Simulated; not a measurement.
# GaLiH (quartet): correlated methods under varied settings at angle Li2–Ga1–H3 = 142.5°

What do other methods and options give for GaLiH (quartet) at this geometry, and how long do they take?

The runs use an electronic-structure code, Gaussian basis; the settings change from run to run.

26 further runs of the same task are left out: 14 for a known fault of the program, 8 that didn't finish, 4 set aside as unsound or not needed. Runs told in other sessions of the task aren't counted.

## Step 1: What is computed

The geometry derives from a PBE0/def2-TZVP stationary point (not a proven minimum). One angle is set to the value named; bond lengths are kept. No spin-orbit coupling is included. The filled d shell of Ga may be among the frozen orbitals whatever the setting's name suggests.

3 atoms, charge 0, spin multiplicity 4.

Atoms are counted from 1 here; the program's logs count them from 0.

Bond lengths: Ga1–Li2 2.347 Å, Ga1–H3 1.565 Å. Angles: Li2–Ga1–H3 142.5°.

## Step 2: NEVPT2(3,10)/def2-mTZVP

Input file in.yaml:

```yaml
crystal:
  periodic: [false, false, false]
  atoms:
    - {symbol: Ga, position_ang: [-0.073951, 0.000000, 0.179389]}
    - {symbol: Li, position_ang: [0.680531, 0.000000, -2.043245]}
    - {symbol: H, position_ang: [0.429134, 0.000000, 1.661429]}
basis:
  gaussian: {orbitals: def2-mTZVP, fitting: {mean_field: def2-universal-jkfit}}
magnetization: {spin_polarized: false, initial_magnetization: 3}
correlation: {method: sc_nevpt2, electrons: outside_noble_gas, active_space: {window: {electrons: 3, orbitals: 10}, states: [{multiplicity: 4, weights: [0.5, 1, 1]}], root: 0}}
```

Started as:

```sh
dft run in.yaml --threads 1 --pin off --events-out ev --progress --plain --max-ram 2393MiB
```

Output:

```text
Functional definition: HF
  name "HF"
  cite "Fock, Z. Phys. 61, 126 (1930) doi:10.1007/BF01340294"
  parent pbe
  exchange = exact_x
  correlation = 0
335 factors; integrals over basis functions are off by at most 1.2e0 eV
mean field evaluation 1: about -52548.9305 eV, gradient 6.1e0 eV
mean field evaluation 2: about -52549.6250 eV, gradient 3.6e0 eV
mean field evaluation 4: about -52549.9293 eV, gradient 1.2e0 eV
mean field evaluation 8: about -52549.9984 eV, gradient 1.1e-6 eV
mean field evaluation 16: about -52548.8553 eV, gradient 4.2e-2 eV
mean field -52549.99835638 eV, -1931.1768199286 hartree, gradient 1.1e-6 eV, S^2 3.750000; 5 other end points of the search recorded, 0 dependent functions left out
reference -52549.99835638 eV, -1931.1768199286 hartree; 19, 16 occupied and 28, 31 virtual orbitals, 335 factors
state -52550.20908848 eV, -1931.1845641904 hartree
state -52548.94935946 eV, -1931.1382700031 hartree
state -52548.70394637 eV, -1931.1292512382 hartree
state -52550.20908848 eV, -1931.1845641904 hartree; corrected -52551.14656586 eV, -1931.2190158487 hartree
state -52548.94935946 eV, -1931.1382700031 hartree; corrected -52549.83329464 eV, -1931.1707540217 hartree
state -52548.70394637 eV, -1931.1292512382 hartree; corrected -52549.59371877 eV, -1931.1619497710 hartree
Total energy: -52551.14656586 eV, -1931.2190158487 hartree
```

It took 2.8 s on 1 thread of Intel Xeon at 2.60GHz, shared host.

From the report: 64 determinants; active occupations (of the averaged states) 0.99, 0.80, 0.59, 0.59, 0.01, 0.01, 0.00, 0.00, 0.00, 0.00.

## Step 3: HF (ROHF)/cc-pVDZ

Input file in.yaml:

```yaml
crystal:
  periodic: [false, false, false]
  atoms:
    - {symbol: Ga, position_ang: [-0.073951, 0.000000, 0.179389]}
    - {symbol: Li, position_ang: [0.680531, 0.000000, -2.043245]}
    - {symbol: H, position_ang: [0.429134, 0.000000, 1.661429]}
basis:
  gaussian: {orbitals: cc-pVDZ}
magnetization: {spin_polarized: false, initial_magnetization: 3}
hamiltonian: {xc: hf}
scf: {lower_state_search: light}
output: {forces: true, orbitals: {seedname: orbitals}}
```

Same command.

Output (excerpt; [...] marks lines left out):

```text
Functional definition: HF
  name "HF"
  cite "Fock, Z. Phys. 61, 126 (1930) doi:10.1007/BF01340294"
  parent pbe
[...]
496 factors; integrals over basis functions are off by at most 9.3e-4 eV
[...]
mean field -52549.31895370 eV, -1931.1518523408 hartree, gradient 2.2e-5 eV, S^2 3.750000; 0 other end points of the search recorded, 0 dependent functions left out
[...]
reference -52549.31895370 eV, -1931.1518523408 hartree; 19, 16 occupied and 27, 30 virtual orbitals, 496 factors
Total energy: -52549.31895370 eV, -1931.1518523408 hartree
Atom 0 at    -0.073951     0.000000     0.179389 Å, force    -0.227939    -0.000000     0.773744 eV/Å
Atom 1 at     0.680531     0.000000    -2.043245 Å, force     0.237734     0.000000    -0.611192 eV/Å
Atom 2 at     0.429134     0.000000     1.661429 Å, force    -0.009794    -0.000000    -0.162553 eV/Å
Dipole moment:     0.168690    -0.000000    -1.152850 e Å
```

Run time: 0.9 s. Hardware: 1 thread of Intel Xeon at 2.60GHz, shared host.

## Step 4: MP2 on UHF/def2-mTZVP

Input file in.yaml:

```yaml
crystal:
  periodic: [false, false, false]
  atoms:
    - {symbol: Ga, position_ang: [-0.073951, 0.000000, 0.179389]}
    - {symbol: Li, position_ang: [0.680531, 0.000000, -2.043245]}
    - {symbol: H, position_ang: [0.429134, 0.000000, 1.661429]}
basis:
  gaussian: {orbitals: def2-mTZVP}
magnetization: {spin_polarized: true, initial_magnetization: 3}
correlation: {method: mp2, electrons: all}
```

Launched as before.

Output:

```text
Functional definition: HF
  name "HF"
  cite "Fock, Z. Phys. 61, 126 (1930) doi:10.1007/BF01340294"
  parent pbe
  exchange = exact_x
  correlation = 0
467 factors; integrals over basis functions are off by at most 6.4e-4 eV
mean field evaluation 1: about -52549.0239 eV, gradient 5.6e0 eV
mean field evaluation 2: about -52549.0414 eV, gradient 5.6e0 eV
mean field evaluation 4: about -52549.8674 eV, gradient 1.5e0 eV
mean field evaluation 8: about -52550.0364 eV, gradient 3.8e-1 eV
mean field evaluation 16: about -52549.8996 eV, gradient 1.8e0 eV
mean field evaluation 32: about -52549.8997 eV, gradient 2.8e0 eV
mean field -52550.04662703 eV, -1931.1785938424 hartree, gradient 8.6e-6 eV, S^2 3.754058; 4 other end points of the search recorded, 0 dependent functions left out
reference -52550.04662703 eV, -1931.1785938424 hartree; 19, 16 occupied and 28, 31 virtual orbitals, 467 factors
second order -8.68121480 eV of doubles, -0.00000000 eV of singles
Total energy: -52558.72784183 eV, -1931.4976226021 hartree
```

It took 0.78 s on 1 thread of Intel Xeon at 2.60GHz, shared host.

From the report: ⟨S²⟩ of the determinant 3.754 (pure quartet: 3.75).

## Step 5: HF (ROHF)/cc-pVDZ

Input file in.yaml:

```yaml
crystal:
  periodic: [false, false, false]
  atoms:
    - {symbol: Ga, position_ang: [-0.073951, 0.000000, 0.179389]}
    - {symbol: Li, position_ang: [0.680531, 0.000000, -2.043245]}
    - {symbol: H, position_ang: [0.429134, 0.000000, 1.661429]}
basis:
  gaussian: {orbitals: cc-pVDZ}
magnetization: {spin_polarized: false, initial_magnetization: 3}
hamiltonian: {xc: hf}
output: {orbitals: {seedname: orbitals}}
```

Same command.

Output:

```text
Functional definition: HF
  name "HF"
  cite "Fock, Z. Phys. 61, 126 (1930) doi:10.1007/BF01340294"
  parent pbe
  exchange = exact_x
  correlation = 0
496 factors; integrals over basis functions are off by at most 9.3e-4 eV
mean field evaluation 1: about -52548.1438 eV, gradient 5.8e0 eV
mean field evaluation 2: about -52548.1556 eV, gradient 5.9e0 eV
mean field evaluation 4: about -52549.1463 eV, gradient 1.8e0 eV
mean field evaluation 8: about -52549.3190 eV, gradient 2.1e-3 eV
mean field evaluation 16: about -52549.1966 eV, gradient 1.2e0 eV
mean field evaluation 32: about -52548.3975 eV, gradient 3.1e0 eV
mean field evaluation 64: about -52547.8772 eV, gradient 3.1e-1 eV
mean field -52549.31895370 eV, -1931.1518523408 hartree, gradient 2.2e-5 eV, S^2 3.750000; 0 other end points of the search recorded, 0 dependent functions left out
reference -52549.31895370 eV, -1931.1518523408 hartree; 19, 16 occupied and 27, 30 virtual orbitals, 496 factors
Total energy: -52549.31895370 eV, -1931.1518523408 hartree
```

It took 0.72 s on 1 thread of Intel Xeon at 2.60GHz, shared host.

## Step 6: CCSD(T) on UHF/def2-mTZVP

Input file in.yaml:

```yaml
crystal:
  periodic: [false, false, false]
  atoms:
    - {symbol: Ga, position_ang: [-0.073951, 0.000000, 0.179389]}
    - {symbol: Li, position_ang: [0.680531, 0.000000, -2.043245]}
    - {symbol: H, position_ang: [0.429134, 0.000000, 1.661429]}
basis:
  gaussian: {orbitals: def2-mTZVP}
magnetization: {spin_polarized: true, initial_magnetization: 3}
correlation: {method: ccsd_t, electrons: valence}
```

Launched as before.

Output (excerpt; [...] marks lines left out):

```text
Functional definition: HF
  name "HF"
  cite "Fock, Z. Phys. 61, 126 (1930) doi:10.1007/BF01340294"
  parent pbe
[...]
467 factors; integrals over basis functions are off by at most 6.4e-4 eV
[...]
mean field -52550.04662703 eV, -1931.1785938424 hartree, gradient 8.6e-6 eV, S^2 3.754058; 7 other end points of the search recorded, 0 dependent functions left out
determinant -52550.04662703 eV, -1931.1785938424 hartree, with singles and doubles -52555.16036352 eV, -1931.3665201923 hartree
determinant -52548.94887148 eV, -1931.1382520701 hartree, with singles and doubles -52553.88980998 eV, -1931.3198282107 hartree
determinant -52548.66998886 eV, -1931.1280033227 hartree, with singles and doubles -52553.63409230 eV, -1931.3104307593 hartree
determinant -52547.26220800 eV, -1931.0762683302 hartree, with singles and doubles -52552.18484081 eV, -1931.2571717495 hartree
determinant -52546.73256224 eV, -1931.0568042078 hartree, with singles and doubles -52551.83812433 eV, -1931.2444301539 hartree
9 core orbitals not correlated: weight in the atoms' cores, before any rotation towards them, 1.000 or more for the frozen orbitals, at most 0.000 for the correlated occupied ones
reference -52550.04662703 eV, -1931.1785938424 hartree; 10, 7 occupied and 28, 31 virtual orbitals, 467 factors
second order -4.85917865 eV of doubles, -0.00000000 eV of singles
cycle   1  -5.11329708 eV  change    4.4e-4 eV  update   1.8e-3
[...]
cycle   8  -5.11473464 eV  change    1.5e-5 eV  update   1.3e-5
perturbative correction -0.20068698 eV, -0.0073751104 hartree
Total energy: -52555.36204865 eV, -1931.3739319841 hartree
```

Run time: 4.2 s. Hardware: 1 thread of Intel Xeon at 2.60GHz, shared host.

From the report: ⟨S²⟩ of the determinant 3.754 (pure quartet: 3.75); correlation -5.3154 eV; T1 0.023; largest double amplitude 0.04.

## Step 7: CASSCF(11,7)/cc-pVDZ

Input file in.yaml:

```yaml
crystal:
  periodic: [false, false, false]
  atoms:
    - {symbol: Ga, position_ang: [-0.073951, 0.000000, 0.179389]}
    - {symbol: Li, position_ang: [0.680531, 0.000000, -2.043245]}
    - {symbol: H, position_ang: [0.429134, 0.000000, 1.661429]}
basis:
  gaussian: {orbitals: cc-pVDZ}
magnetization: {spin_polarized: false, initial_magnetization: 3}
correlation: {active_space: {window: {electrons: 11, orbitals: 7}, states: [{multiplicity: 4, weights: [1, 1, 0.5, 1]}], root: 0}}
scf: {lower_state_search: off}
```

The command is unchanged.

Output (excerpt; [...] marks lines left out):

```text
Functional definition: HF
  name "HF"
  cite "Fock, Z. Phys. 61, 126 (1930) doi:10.1007/BF01340294"
  parent pbe
[...]
871 factors; integrals over basis functions are off by at most 1.6e-7 eV
[...]
mean field -52549.31901898 eV, -1931.1518547397 hartree, gradient 3.1e-6 eV, S^2 3.750000; 0 other end points of the search recorded, 0 dependent functions left out
reference -52549.31901898 eV, -1931.1518547397 hartree; 19, 16 occupied and 27, 30 virtual orbitals, 871 factors
state -52548.74420354 eV, -1931.1307306619 hartree
state -52544.24566219 eV, -1930.9654123165 hartree
state -52541.56828421 eV, -1930.8670204906 hartree
state -52541.52819418 eV, -1930.8655472092 hartree
an earlier search ended where averaged states of different weights were degenerate, so these states were given the mean of their weights and the orbitals were optimised with it; in the result, neighbours among these states lie up to 4.0e-2 eV apart
Total energy: -52548.74420354 eV, -1931.1307306619 hartree
Checks for a lower state left out: stability, starts, cluster_reference, orbital_swaps, neighbouring_geometries, increment
```

It took 5 s on 1 thread of Intel Xeon at 2.60GHz, shared host.

From the report: 35 determinants; active occupations (of the averaged states) 2.00, 2.00, 2.00, 1.29, 1.29, 1.21, 1.21.

## Step 8: CISD/pcseg-2

Input file in.yaml:

```yaml
crystal:
  periodic: [false, false, false]
  atoms:
    - {symbol: Ga, position_ang: [-0.073951, 0.000000, 0.179389]}
    - {symbol: Li, position_ang: [0.680531, 0.000000, -2.043245]}
    - {symbol: H, position_ang: [0.429134, 0.000000, 1.661429]}
basis:
  gaussian: {orbitals: pcseg-2, fitting: {mean_field: def2-universal-jkfit}}
magnetization: {spin_polarized: false, initial_magnetization: 3}
hamiltonian: {pseudopotentials: {relativity: scalar}}
correlation: {active_space: {ras: {orbitals: [1, 3, 53], electrons: 5, max_holes: 2, max_particles: 2}, fixed_orbitals: true}}
```

The command is unchanged.

Output:

```text
Functional definition: HF
  name "HF"
  cite "Fock, Z. Phys. 61, 126 (1930) doi:10.1007/BF01340294"
  parent pbe
  exchange = exact_x
  correlation = 0
335 factors; integrals over basis functions are off by at most 1.3e0 eV
mean field evaluation 1: about -52961.3686 eV, gradient 5.9e0 eV
mean field evaluation 2: about -52962.0898 eV, gradient 3.2e0 eV
mean field evaluation 4: about -52962.4065 eV, gradient 1.2e0 eV
mean field evaluation 8: about -52962.4738 eV, gradient 2.8e-6 eV
mean field evaluation 16: about -52961.3212 eV, gradient 6.2e-2 eV
mean field -52962.47380334 eV, -1946.3350130185 hartree, gradient 2.8e-6 eV, S^2 3.750000; 5 other end points of the search recorded, 0 dependent functions left out
reference -52962.47380334 eV, -1946.3350130185 hartree; 19, 16 occupied and 53, 56 virtual orbitals, 335 factors
state -52964.32299526 eV, -1946.4029695682 hartree
Total energy: -52964.32299526 eV, -1946.4029695682 hartree
Relativity: scalar
```

Run time: 2.8 s. Hardware: 1 thread of Intel Xeon at 2.60GHz, shared host.

From the report: 23,016 determinants.

## Step 9: MRCISD+Q(relaxed)(15,9)/STO-3G

Input file in.yaml:

```yaml
crystal:
  periodic: [false, false, false]
  atoms:
    - {symbol: Ga, position_ang: [-0.073951, 0.000000, 0.179389]}
    - {symbol: Li, position_ang: [0.680531, 0.000000, -2.043245]}
    - {symbol: H, position_ang: [0.429134, 0.000000, 1.661429]}
basis:
  gaussian: {orbitals: STO-3G}
magnetization: {spin_polarized: false, initial_magnetization: 3}
correlation: {method: fic_mrcisd_q_relaxed, electrons: all, active_space: {window: {electrons: 15, orbitals: 9}}}
scf: {lower_state_search: off}
```

The command is unchanged.

Output (excerpt; [...] marks lines left out):

```text
Functional definition: HF
  name "HF"
  cite "Fock, Z. Phys. 61, 126 (1930) doi:10.1007/BF01340294"
  parent pbe
[...]
244 factors; integrals over basis functions are off by at most 3.6e-4 eV
[...]
mean field -51943.75133576 eV, -1908.8976528499 hartree, gradient 7.4e-6 eV, S^2 3.750000; 0 other end points of the search recorded, 0 dependent functions left out
reference -51943.75133576 eV, -1908.8976528499 hartree; 19, 16 occupied and 5, 8 virtual orbitals, 244 factors
state -51943.76868022 eV, -1908.8982902471 hartree
contracted CI cycle   1: correlation 0.00000000 eV, 0.0000000000 hartree, residual 5.58e0 eV
contracted CI cycle   2: correlation -0.88418447 eV, -0.0324931801 hartree, residual 4.02e0 eV
contracted CI cycle   3: correlation -1.01749379 eV, -0.0373922072 hartree, residual 1.12e0 eV
contracted CI cycle   4: correlation -1.03240923 eV, -0.0379403392 hartree, residual 4.84e-1 eV
[...]
contracted CI cycle  17: correlation -1.03633087 eV, -0.0380844569 hartree, residual 9.61e-3 eV
contracted CI cycle  18: correlation -1.03633257 eV, -0.0380845195 hartree, residual 9.65e-3 eV
contracted CI cycle  19: correlation -1.03633442 eV, -0.0380845876 hartree, residual 9.66e-3 eV
contracted CI cycle  20: correlation -1.03633573 eV, -0.0380846356 hartree, residual 6.76e-3 eV
contracted CI cycle  21: correlation -1.03633643 eV, -0.0380846612 hartree, residual 5.24e-3 eV
contracted CI cycle  22: correlation -1.03633679 eV, -0.0380846745 hartree, residual 3.53e-3 eV
contracted CI cycle  23: correlation -1.03633697 eV, -0.0380846812 hartree, residual 2.72e-3 eV
state -51943.76868022 eV, -1908.8982902471 hartree; corrected -51944.86136276 eV, -1908.9384455898 hartree
WARN: 4 active orbitals are nearly empty or full. The corrections depend on them more than the energy does, and are more stable in an active space without them
Total energy: -51944.86136276 eV, -1908.9384455898 hartree
Checks for a lower state left out: stability, starts, cluster_reference, orbital_swaps, neighbouring_geometries, increment
```

Wall time 5.5 s (1 thread of Intel Xeon at 2.60GHz, shared host); peak memory 0.36 GiB.

From the report: 38 determinants; active occupations 2.00, 2.00, 2.00, 2.00, 2.00, 2.00, 1.00, 1.00, 1.00. The report marks this result as in doubt.

## Step 10: CCSD(T) on ROHF/cc-pVDZ

Input file in.yaml:

```yaml
crystal:
  periodic: [false, false, false]
  atoms:
    - {symbol: Ga, position_ang: [-0.073951, 0.000000, 0.179389]}
    - {symbol: Li, position_ang: [0.680531, 0.000000, -2.043245]}
    - {symbol: H, position_ang: [0.429134, 0.000000, 1.661429]}
basis:
  gaussian: {orbitals: cc-pVDZ}
magnetization: {spin_polarized: false, initial_magnetization: 3}
correlation: {method: ccsd_t, electrons: valence}
output: {forces: true}
```

Same command.

Output (excerpt; [...] marks lines left out):

```text
Functional definition: HF
  name "HF"
  cite "Fock, Z. Phys. 61, 126 (1930) doi:10.1007/BF01340294"
  parent pbe
[...]
496 factors; integrals over basis functions are off by at most 9.3e-4 eV
[...]
mean field -52549.31895370 eV, -1931.1518523408 hartree, gradient 3.0e-6 eV, S^2 3.750000; 10 other end points of the search recorded, 0 dependent functions left out
determinant -52549.31895370 eV, -1931.1518523408 hartree, with singles and doubles -52551.52722410 eV, -1931.2330047811 hartree
determinant -52548.12693879 eV, -1931.1080466009 hartree, with singles and doubles -52550.19354735 eV, -1931.1839930646 hartree
determinant -52547.87344535 eV, -1931.0987308888 hartree, with singles and doubles -52549.95512415 eV, -1931.1752311736 hartree
determinant -52546.97087283 eV, -1931.0655619605 hartree, with singles and doubles -52549.07555659 eV, -1931.1429076619 hartree
[...]
9 core orbitals not correlated: weight in the atoms' cores, before any rotation towards them, 1.000 or more for the frozen orbitals, at most 0.000 for the correlated occupied ones
reference -52549.31895370 eV, -1931.1518523408 hartree; 10, 7 occupied and 27, 30 virtual orbitals, 496 factors
second order -1.72247614 eV of doubles, -0.02573718 eV of singles
cycle   1  -2.20822903 eV  change    4.1e-5 eV  update   9.4e-4
[...]
cycle  11  -2.20845972 eV  change   -1.9e-7 eV  update   4.3e-7
perturbative correction -0.08296522 eV, -0.0030489155 hartree
[...]
Total energy: -52551.61037864 eV, -1931.2360606542 hartree
Atom 0 at    -0.073951     0.000000     0.179389 Å, force    -0.369328     0.000000     0.407985 eV/Å
Atom 1 at     0.680531     0.000000    -2.043245 Å, force     0.237093     0.000000    -0.500171 eV/Å
Atom 2 at     0.429134     0.000000     1.661429 Å, force     0.132235    -0.000000     0.092186 eV/Å
Dipole moment:     0.179260    -0.000000    -1.092329 e Å
```

Wall time 8 s (1 thread of Intel Xeon at 2.60GHz, shared host).

From the report: correlation -2.2914 eV; T1 0.020; largest double amplitude 0.04.

## Step 11: All runs side by side

Where basis and cores are those of an earlier FCI/cc-pVDZ run (-52551.0077 eV), and the records show the same count of frozen orbitals and kind of state, the miss against it is given; a blank cell means that this couldn't be shown. † marks a result that the program doubts.

```
                                              level         correlated  functions  energy (eV)  from FCI (meV)    time
NEVPT2(3,10)/def2-mTZVP (lowest root of an average)  outside noble gas         47  -52551.1466                   2.8 s
                                  HF (ROHF)/cc-pVDZ                            46  -52549.3190          1688.8   0.9 s
                              MP2 on UHF/def2-mTZVP                all         47  -52558.7278                  0.78 s
                                  HF (ROHF)/cc-pVDZ                            46  -52549.3190          1688.8  0.72 s
                          CCSD(T) on UHF/def2-mTZVP            valence         47  -52555.3620                   4.2 s
   CASSCF(11,7)/cc-pVDZ (lowest root of an average)                            46  -52548.7442                     5 s
                      CISD/pcseg-2 (relativity set)  outside noble gas         72  -52964.3230                   2.8 s
                   MRCISD+Q(relaxed)(15,9)/STO-3G †                all         24  -51944.8614                   5.5 s
                            CCSD(T) on ROHF/cc-pVDZ            valence         46  -52551.6104                     8 s
```

## Step 12: Outcome

| quantity | value |
| --- | --- |
| runs | 9 |
| quickest | HF (ROHF)/cc-pVDZ, 0.72 s |
| slowest | CCSD(T) on ROHF/cc-pVDZ, 8 s |

In words: Total energies in different bases, with other cores or another treatment of relativity can't be set against each other. «valence» and «outside noble gas» are the program's key words; the logs give how many orbitals each freezes, and for Ga to Kr the 3d shell needn't follow the word's plain sense. CCSD(T) on ROHF/cc-pVDZ took 11 times as long as HF (ROHF)/cc-pVDZ; the jobs differ in more than the method. Hartree-Fock, CASSCF and CASCI lack dynamic correlation by design.
